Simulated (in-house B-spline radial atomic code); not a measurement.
# V¹³⁺: ionisation energy by several methods

Aim: the ionisation energy of V¹³⁺ by several methods, each as the difference of two self-consistent energies (V¹³⁺ and the next ion, [He] 2s2 2p5).

Method: scalar-relativistic (X2C), several functionals, spin-polarised; spherical all-electron atom at the radial basis limit. Code: in-house B-spline radial atomic code version 1.

## Step 1: The atom as given

```
element       : vanadium (Z = 23)
charge        : +13
electrons     : 10
configuration : [He] 2s2 2p6
nucleus       : Fermi, rms radius 3.600 fm
```

The outer shells:

[He] 2s2 2p6
```
[He] core
2s [↑↓]
2p [↑↓][↑↓][↑↓]
```

Where spins are not typed, each open shell is filled with up spins first.

## Step 2: exchange-only LDA

Input settings:

```ini
Z = 23
electrons = 10.0
configuration = [He] 2s2 2p6
hamiltonian = x2c
method = lda,
spin_polarised = True
nucleus = fermi
rms_radius = 3.6002
mass_number = 51
atomic_mass = 50.943957664
speed_of_light = 137.035999084
```

## Step 3: PBE, a GGA

Changes to the settings of step 2:

```diff
@@ -4,3 +4,3 @@
 hamiltonian = x2c
-method = lda,
+method = pbe,pbe
 spin_polarised = True
```

## Step 4: BLYP, a GGA

Changes to the settings of step 3:

```diff
@@ -4,3 +4,3 @@
 hamiltonian = x2c
-method = pbe,pbe
+method = b88,lyp
 spin_polarised = True
```

Before running: The tabulated ionisation energy is 896 ± 0.4 eV (measured; NIST Atomic Spectra Database). What does each method give, and which comes nearest?

The runs gave:

| method | rung | total energy (hartree) | ΔSCF (eV) | −ε highest (eV) | ΔSCF less tabulated (eV) |
| --- | --- | --- | --- | --- | --- |
| exchange-only LDA | LDA | -874.1732 | 894.74 | 855.18 (2p up) | -1.26 |
| PBE | GGA | -877.2358 | 898.28 | 858.62 (2p up) | +2.28 |
| BLYP | GGA | -877.5099 | 898.49 | 858.82 (2p up) | +2.49 |

**Reading.** Tables give 896 ± 0.4 eV (measured; NIST Atomic Spectra Database) for the ionisation energy. exchange-only LDA misses by -1.26 eV, the least, and BLYP by +2.49 eV (0.28 %), the most. Relativistic terms that these runs lack can be as large as the gaps between close methods, so the nearest may be so by luck. PBE is off by +2.28 eV. Open shells are averaged (over orientations, and over spins where the run is restricted), while tables refer to the lowest levels. For the semilocal functionals minus the highest level recovers only 96 % of their own ΔSCF value, a mark of self-interaction.

Members of this set that are not shown: 4 used exact exchange with fractional occupations of an open shell, which is unsound here.

**Sources of the measured values.**

NIST Atomic Spectra Database reports: ionisation energy of V¹³⁺ 896 ± 0.4 eV.

Timing: 3 timed runs behind this took 0.11 to 0.13 s of wall time each, on one thread (processor not recorded).
